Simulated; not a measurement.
# CH₅BOSi: one molecule under many settings, part 2 of 2

Gaussian basis; the settings change from run to run. Earlier steps stand in the parts before.

### 7 B97/def2-mTZVP

Set apart from the defaults: coordinates scaled by 1.25.

Contents of in.yaml:

```yaml
crystal:
  periodic: [false, false, false]
  atoms:
    - {symbol: B, position_ang: [-1.187645, 1.062452, -1.341427]}
    - {symbol: Si, position_ang: [0.763480, -0.257538, -0.483174]}
    - {symbol: C, position_ang: [0.413293, -0.692064, 1.868090]}
    - {symbol: O, position_ang: [1.278499, -0.122995, 2.957249]}
    - {symbol: H, position_ang: [-2.572038, 0.647729, -0.958744]}
    - {symbol: H, position_ang: [-1.035989, 2.249291, -2.233600]}
    - {symbol: H, position_ang: [2.447579, 0.484457, -0.713418]}
    - {symbol: H, position_ang: [0.677486, -1.926154, -1.319848]}
    - {symbol: H, position_ang: [-0.674041, -1.503052, 2.203621]}
basis:
  gaussian: {orbitals: def2-mTZVP}
hamiltonian: {xc: {name: B97}}
output: {forces: true}
```

On the command line:

```sh
dft run in.yaml --threads 2 --pin off --events-out ev --progress --plain --max-ram 4352MiB
```

Output:

```text
Functional definition: B97
  name "B97"
  cite "Becke, J. Chem. Phys. 107, 8554 (1997) doi:10.1063/1.475007"
  parameter cx = 0.1943
  parameter cx0 = 0.8094
  parameter cx1 = 0.5073
  parameter cx2 = 0.7481
  parameter css0 = 0.1737
  parameter css1 = 2.3487
  parameter css2 = -2.4868
  parameter cos0 = 0.9454
  parameter cos1 = 0.7471
  parameter cos2 = -4.5961
  exchange = spin_sum(e_x_unif_s*poly(b97_u_x, cx0, cx1, cx2)) + cx*exact_x
  correlation = spin_sum(e_c_pw_same_spin*poly(b97_u_same, css0, css1, css2))
      + integral(e_c_pw_opposite_spin*poly(b97_u_opposite, cos0, cos1, cos2))
926 factors; integrals over basis functions are off by at most 9.1e-4 eV
mean field evaluation 1: about -11703.3233 eV, gradient 5.2e1 eV
mean field evaluation 2: about -11580.5322 eV, gradient 1.7e2 eV
mean field evaluation 4: about -11708.0292 eV, gradient 1.4e1 eV
mean field evaluation 8: about -11708.8530 eV, gradient 1.1e0 eV
mean field evaluation 16: about -11708.8570 eV, gradient 5.5e-4 eV
mean field -11708.85699959 eV, -430.2925581866 hartree, gradient 4.1e-5 eV, S^2 0.000000; 0 other end points of the search recorded, 0 dependent functions left out
the calculation of the forces begins
reference -11708.85703151 eV, -430.2925593595 hartree; 19, 19 occupied and 80, 80 virtual orbitals, 926 factors
Total energy: -11708.85703151 eV, -430.2925593595 hartree
Atom 0 at    -1.187645     1.062452    -1.341427 Å, force    -1.105284     0.642507    -0.353599 eV/Å
Atom 1 at     0.763480    -0.257538    -0.483174 Å, force     0.182481    -0.544970     0.005473 eV/Å
Atom 2 at     0.413293    -0.692064     1.868090 Å, force     3.223361     2.053797     5.650697 eV/Å
Atom 3 at     1.278499    -0.122995     2.957249 Å, force    -6.123134    -4.022806    -7.591262 eV/Å
Atom 4 at    -2.572038     0.647729    -0.958744 Å, force     3.388895     0.932029    -0.878780 eV/Å
Atom 5 at    -1.035989     2.249291    -2.233600 Å, force    -0.247169    -2.902034     2.162264 eV/Å
Atom 6 at     2.447579     0.484457    -0.713418 Å, force    -2.786599    -1.225730     0.407295 eV/Å
Atom 7 at     0.677486    -1.926154    -1.319848 Å, force     0.197998     2.644738     1.386985 eV/Å
Atom 8 at    -0.674041    -1.503052     2.203621 Å, force     3.269450     2.422469    -0.789075 eV/Å
Dipole moment:    -0.437313    -0.055988    -0.691631 e Å
```

It took 4.3 s on 2 threads of Arm Neoverse V1, shared host.

Largest force 10.550 eV/Å, dipole 3.94 D.

### 8 PBE-QIDH/cc-pVTZ-DK

Contents of in.yaml:

```yaml
crystal:
  periodic: [false, false, false]
  atoms:
    - {symbol: B, position_ang: [-0.950116, 0.849962, -1.073142]}
    - {symbol: Si, position_ang: [0.610784, -0.206031, -0.386539]}
    - {symbol: C, position_ang: [0.330634, -0.553651, 1.494472]}
    - {symbol: O, position_ang: [1.022800, -0.098396, 2.365799]}
    - {symbol: H, position_ang: [-2.057631, 0.518183, -0.766995]}
    - {symbol: H, position_ang: [-0.828791, 1.799433, -1.786880]}
    - {symbol: H, position_ang: [1.958063, 0.387565, -0.570734]}
    - {symbol: H, position_ang: [0.541989, -1.540923, -1.055878]}
    - {symbol: H, position_ang: [-0.539232, -1.202442, 1.762897]}
basis:
  gaussian: {orbitals: cc-pVTZ-DK}
hamiltonian: {xc: {name: PBE-QIDH}}
```

The command is unchanged.

Output:

```text
Functional definition: PBE-QIDH
  name "PBE-QIDH"
  cite "Brémond, Sancho-García, Pérez-Jiménez & Adamo, J. Chem. Phys. 141, 031101 (2014) doi:10.1063/1.4890314"
  cite "Perdew, Burke & Ernzerhof, Phys. Rev. Lett. 77, 3865 (1996) doi:10.1103/PhysRevLett.77.3865"
  parameter a = 3^(-1/3)
  parameter c = 1/3
  exchange = (1 - a)*pbe_x + a*exact_x
  correlation = (1 - c)*pbe_c + c*(mp2_os + mp2_ss)
1119 factors; integrals over basis functions are off by at most 9.4e-4 eV
mean field evaluation 1: about -11717.5698 eV, gradient 3.4e1 eV
mean field evaluation 2: about -11717.7415 eV, gradient 3.4e1 eV
mean field evaluation 4: about -11720.2194 eV, gradient 3.6e0 eV
mean field evaluation 8: about -11720.2718 eV, gradient 3.2e-1 eV
mean field evaluation 16: about -11720.2726 eV, gradient 9.6e-5 eV
mean field -11720.27258374 eV, -430.7120731663 hartree, gradient 7.5e-6 eV, S^2 0.000000; 0 other end points of the search recorded, 0 dependent functions left out
8 core orbitals not correlated: weight in the atoms' cores, before any rotation towards them, 1.000 or more for the frozen orbitals, at most 0.000 for the correlated occupied ones
reference -11720.27259659 eV, -430.7120736387 hartree; 11, 11 occupied and 175, 175 virtual orbitals, 1119 factors
second order -18.76320170 eV of doubles, -0.00000000 eV of singles
Total energy: -11726.52699716 eV, -430.9419186201 hartree
Relativity: scalar
```

It took 5.5 s on 2 threads of Arm Neoverse V1, shared host; peak memory 0.37 GiB.

### 9 B3LYP5/def2-TZVPP

Options: charge -1, multiplicity 2, restricted open-shell orbitals, atoms shaken by 0.08 Å.

Contents of in.yaml:

```yaml
crystal:
  periodic: [false, false, false]
  atoms:
    - {symbol: B, position_ang: [-0.821281, 0.863445, -1.111173]}
    - {symbol: Si, position_ang: [0.642742, -0.286554, -0.517790]}
    - {symbol: C, position_ang: [0.339524, -0.525116, 1.505952]}
    - {symbol: O, position_ang: [0.974407, -0.168531, 2.566599]}
    - {symbol: H, position_ang: [-1.967983, 0.449248, -0.738983]}
    - {symbol: H, position_ang: [-0.901751, 1.756277, -1.808031]}
    - {symbol: H, position_ang: [2.043504, 0.401566, -0.616163]}
    - {symbol: H, position_ang: [0.561252, -1.592414, -1.009244]}
    - {symbol: H, position_ang: [-0.566082, -1.259494, 1.883934]}
basis:
  gaussian: {orbitals: def2-TZVPP}
total_charge: -1
magnetization: {spin_polarized: false, initial_magnetization: 1}
hamiltonian: {xc: {name: B3LYP5}}
output: {forces: true}
```

The command is unchanged.

Output:

```text
Functional definition: B3LYP5
  name "B3LYP5"
  cite "Stephens, Devlin, Chabalowski & Frisch, J. Phys. Chem. 98, 11623 (1994) doi:10.1021/j100096a001"
  cite "Becke, Phys. Rev. A 38, 3098 (1988) doi:10.1103/PhysRevA.38.3098"
  cite "Lee, Yang & Parr, Phys. Rev. B 37, 785 (1988) doi:10.1103/PhysRevB.37.785"
  cite "Vosko, Wilk & Nusair, Can. J. Phys. 58, 1200 (1980) doi:10.1139/p80-159"
  parameter a0 = 0.2
  parameter ax = 0.72
  parameter ac = 0.81
  exchange = (1 - a0 - ax)*slater_x + ax*b88_x + a0*exact_x
  correlation = (1 - ac)*vwn5_c + ac*lyp_c
1086 factors; their error is unknown
mean field evaluation 1: about -11712.0025 eV, gradient 3.3e1 eV
mean field evaluation 2: about -11699.3427 eV, gradient 6.0e1 eV
mean field evaluation 4: about -11716.2445 eV, gradient 7.4e0 eV
mean field evaluation 8: about -11716.3536 eV, gradient 2.5e-1 eV
mean field evaluation 16: about -11716.3637 eV, gradient 1.5e-3 eV
mean field evaluation 32: about -11709.1248 eV, gradient 2.8e1 eV
mean field -11716.36372432 eV, -430.5684252321 hartree, gradient 1.9e-5 eV, S^2 0.750000; 3 other end points of the search recorded, 0 dependent functions left out
the calculation of the forces begins
reference -11716.36399999 eV, -430.5684353628 hartree; 20, 19 occupied and 185, 186 virtual orbitals, 1086 factors
Total energy: -11716.36399999 eV, -430.5684353628 hartree
Atom 0 at    -0.821281     0.863445    -1.111173 Å, force    -1.504582    -1.815112     1.219729 eV/Å
Atom 1 at     0.642742    -0.286554    -0.517790 Å, force    -0.009734     3.336351     2.023439 eV/Å
Atom 2 at     0.339524    -0.525116     1.505952 Å, force     0.818236    -1.228761     3.681871 eV/Å
Atom 3 at     0.974407    -0.168531     2.566599 Å, force    -1.398797    -0.301832    -3.729275 eV/Å
Atom 4 at    -1.967983     0.449248    -0.738983 Å, force     0.974466     0.222557    -0.276246 eV/Å
Atom 5 at    -0.901751     1.756277    -1.808031 Å, force     0.350155     1.444154    -0.924805 eV/Å
Atom 6 at     2.043504     0.401566    -0.616163 Å, force    -0.607263    -0.880573    -0.026241 eV/Å
Atom 7 at     0.561252    -1.592414    -1.009244 Å, force     0.402666    -2.106070    -0.517366 eV/Å
Atom 8 at    -0.566082    -1.259494     1.883934 Å, force     0.974853     1.329286    -1.451105 eV/Å
Dipole moment:     0.415015    -0.585713     0.183080 e Å
```

Wall time 10 s (2 threads of Arm Neoverse V1, shared host); peak memory 0.6 GiB.

Largest force 3.994 eV/Å.

### 10 LC-wPBE/6-31++G**

This run has density fitting with cc-pVTZ-jkfit, the search for lower states set to off.

Contents of in.yaml:

```yaml
crystal:
  periodic: [false, false, false]
  atoms:
    - {symbol: B, position_ang: [-0.950116, 0.849962, -1.073142]}
    - {symbol: Si, position_ang: [0.610784, -0.206031, -0.386539]}
    - {symbol: C, position_ang: [0.330634, -0.553651, 1.494472]}
    - {symbol: O, position_ang: [1.022800, -0.098396, 2.365799]}
    - {symbol: H, position_ang: [-2.057631, 0.518183, -0.766995]}
    - {symbol: H, position_ang: [-0.828791, 1.799433, -1.786880]}
    - {symbol: H, position_ang: [1.958063, 0.387565, -0.570734]}
    - {symbol: H, position_ang: [0.541989, -1.540923, -1.055878]}
    - {symbol: H, position_ang: [-0.539232, -1.202442, 1.762897]}
basis:
  gaussian: {orbitals: "6-31++G**", fitting: {mean_field: cc-pVTZ-jkfit}}
hamiltonian: {xc: {name: LC-wPBE}}
scf: {lower_state_search: off}
output: {forces: true}
```

Same command.

Output:

```text
Functional definition: LC-wPBE
  name "LC-wPBE"
  cite "Vydrov & Scuseria, J. Chem. Phys. 125, 234109 (2006) doi:10.1063/1.2409292"
  cite "Heyd & Scuseria, J. Chem. Phys. 120, 7274 (2004) doi:10.1063/1.1668634"
  cite "Ernzerhof & Perdew, J. Chem. Phys. 109, 3313 (1998) doi:10.1063/1.476928"
  cite "Perdew, Burke & Ernzerhof, Phys. Rev. Lett. 77, 3865 (1996) doi:10.1103/PhysRevLett.77.3865"
  parent pbe
  parameter omega = 0.4/bohr
  exchange = pbe_x_sr(omega) + exact_x_lr(omega)
  correlation = pbe_c
these checks for a lower state are left out or cut short: stability, starts, cluster_reference, orbital_swaps, neighbouring_geometries, increment
508 factors; integrals over basis functions are off by at most 1.6e-1 eV
508 factors; integrals over basis functions are off by at most 5.6e-3 eV
mean field evaluation 1: about -11708.6689 eV, gradient 4.0e1 eV
mean field evaluation 2: about -11707.2669 eV, gradient 5.3e1 eV
mean field evaluation 4: about -11711.9861 eV, gradient 1.9e0 eV
mean field evaluation 8: about -11711.9993 eV, gradient 1.2e-1 eV
mean field evaluation 16: about -11711.9995 eV, gradient 3.1e-5 eV
mean field -11711.99945442 eV, -430.4080412714 hartree, gradient 4.8e-6 eV, S^2 0.000000; 0 other end points of the search recorded, 0 dependent functions left out
the calculation of the forces begins
reference -11711.99945443 eV, -430.4080412720 hartree; 19, 19 occupied and 91, 91 virtual orbitals, 508 factors
Total energy: -11711.99945443 eV, -430.4080412720 hartree
Atom 0 at    -0.950116     0.849962    -1.073142 Å, force    -0.025701     0.080859     0.002433 eV/Å
Atom 1 at     0.610784    -0.206031    -0.386539 Å, force     0.049138    -0.144060     0.031568 eV/Å
Atom 2 at     0.330634    -0.553651     1.494472 Å, force    -0.482318    -0.307122    -0.705876 eV/Å
Atom 3 at     1.022800    -0.098396     2.365799 Å, force     0.426674     0.273995     0.618054 eV/Å
Atom 4 at    -2.057631     0.518183    -0.766995 Å, force    -0.004497     0.007844    -0.006663 eV/Å
Atom 5 at    -0.828791     1.799433    -1.786880 Å, force    -0.015246    -0.015218    -0.022773 eV/Å
Atom 6 at     1.958063     0.387565    -0.570734 Å, force    -0.057843    -0.012711     0.014071 eV/Å
Atom 7 at     0.541989    -1.540923    -1.055878 Å, force     0.031324     0.069908     0.025534 eV/Å
Atom 8 at    -0.539232    -1.202442     1.762897 Å, force     0.078470     0.046506     0.043653 eV/Å
Dipole moment:    -0.323360    -0.095021    -0.450866 e Å
Checks for a lower state left out: stability, starts, cluster_reference, orbital_swaps, neighbouring_geometries, increment
```

Wall time 1.4 s (2 threads of Arm Neoverse V1, shared host).

Largest force 0.908 eV/Å, dipole 2.70 D.

### 11 All runs side by side

| level | charge | multiplicity | geometry | functions | energy (eV) | time |
| --- | --- | --- | --- | --- | --- | --- |
| r2SCAN/6-31++G** | 0 | 1 | relaxed | 110 | -11730.806 | 12 s |
| PBE/cc-pVTZ | 1 | 2 | relaxed | 194 | -11701.027 | 17 s |
| CAM-B3LYP/cc-pVDZ | 0 | 1 | relaxed | 85 | -11715.534 | 2.7 s |
| wPBEh/def2-TZVP | 0 | 3 | relaxed | 160 | -11709.582 | 25 s |
| B3LYP/def2-mTZVP | 0 | 3 | relaxed | 99 | -11717.027 | 0.95 s |
| B97/def2-mTZVP | 0 | 1 | scaled | 99 | -11708.857 | 4.3 s |
| PBE-QIDH/cc-pVTZ-DK | 0 | 1 | relaxed | 194 | -11726.527 | 5.5 s |
| B3LYP5/def2-TZVPP | -1 | 2 | shaken | 205 | -11716.364 | 10 s |
| LC-wPBE/6-31++G** | 0 | 1 | relaxed | 110 | -11711.999 | 1.4 s |

### 12 Outcome

What follows sums up all 2 parts.

| quantity | value |
| --- | --- |
| runs | 9 |
| quickest | B3LYP/def2-mTZVP, 0.95 s |
| slowest | wPBEh/def2-TZVP, 25 s |
| spread of total energies, same state and geometry | 18.8 eV |
| dipole, same state and geometry | 2.31 to 2.70 D |

In words: Run time spans a factor of 26, from B3LYP/def2-mTZVP to wPBEh/def2-TZVP. The jobs differ in tasks and options as well as level. Total energies at one charge and spin differ by 19 eV between levels, so only differences within one level mean anything. Some of these runs are scalar-relativistic and others not, which shifts the totals of all-electron atoms past neon by eV; core potentials, where a basis has them, take the core out of the total altogether. At the PBE0-D4/def2-TZVP geometry and in the same state, runs without warnings or point charges leave forces up to 1.20 eV/Å (r2SCAN/6-31++G**), against 10.6 eV/Å where the atoms were moved.
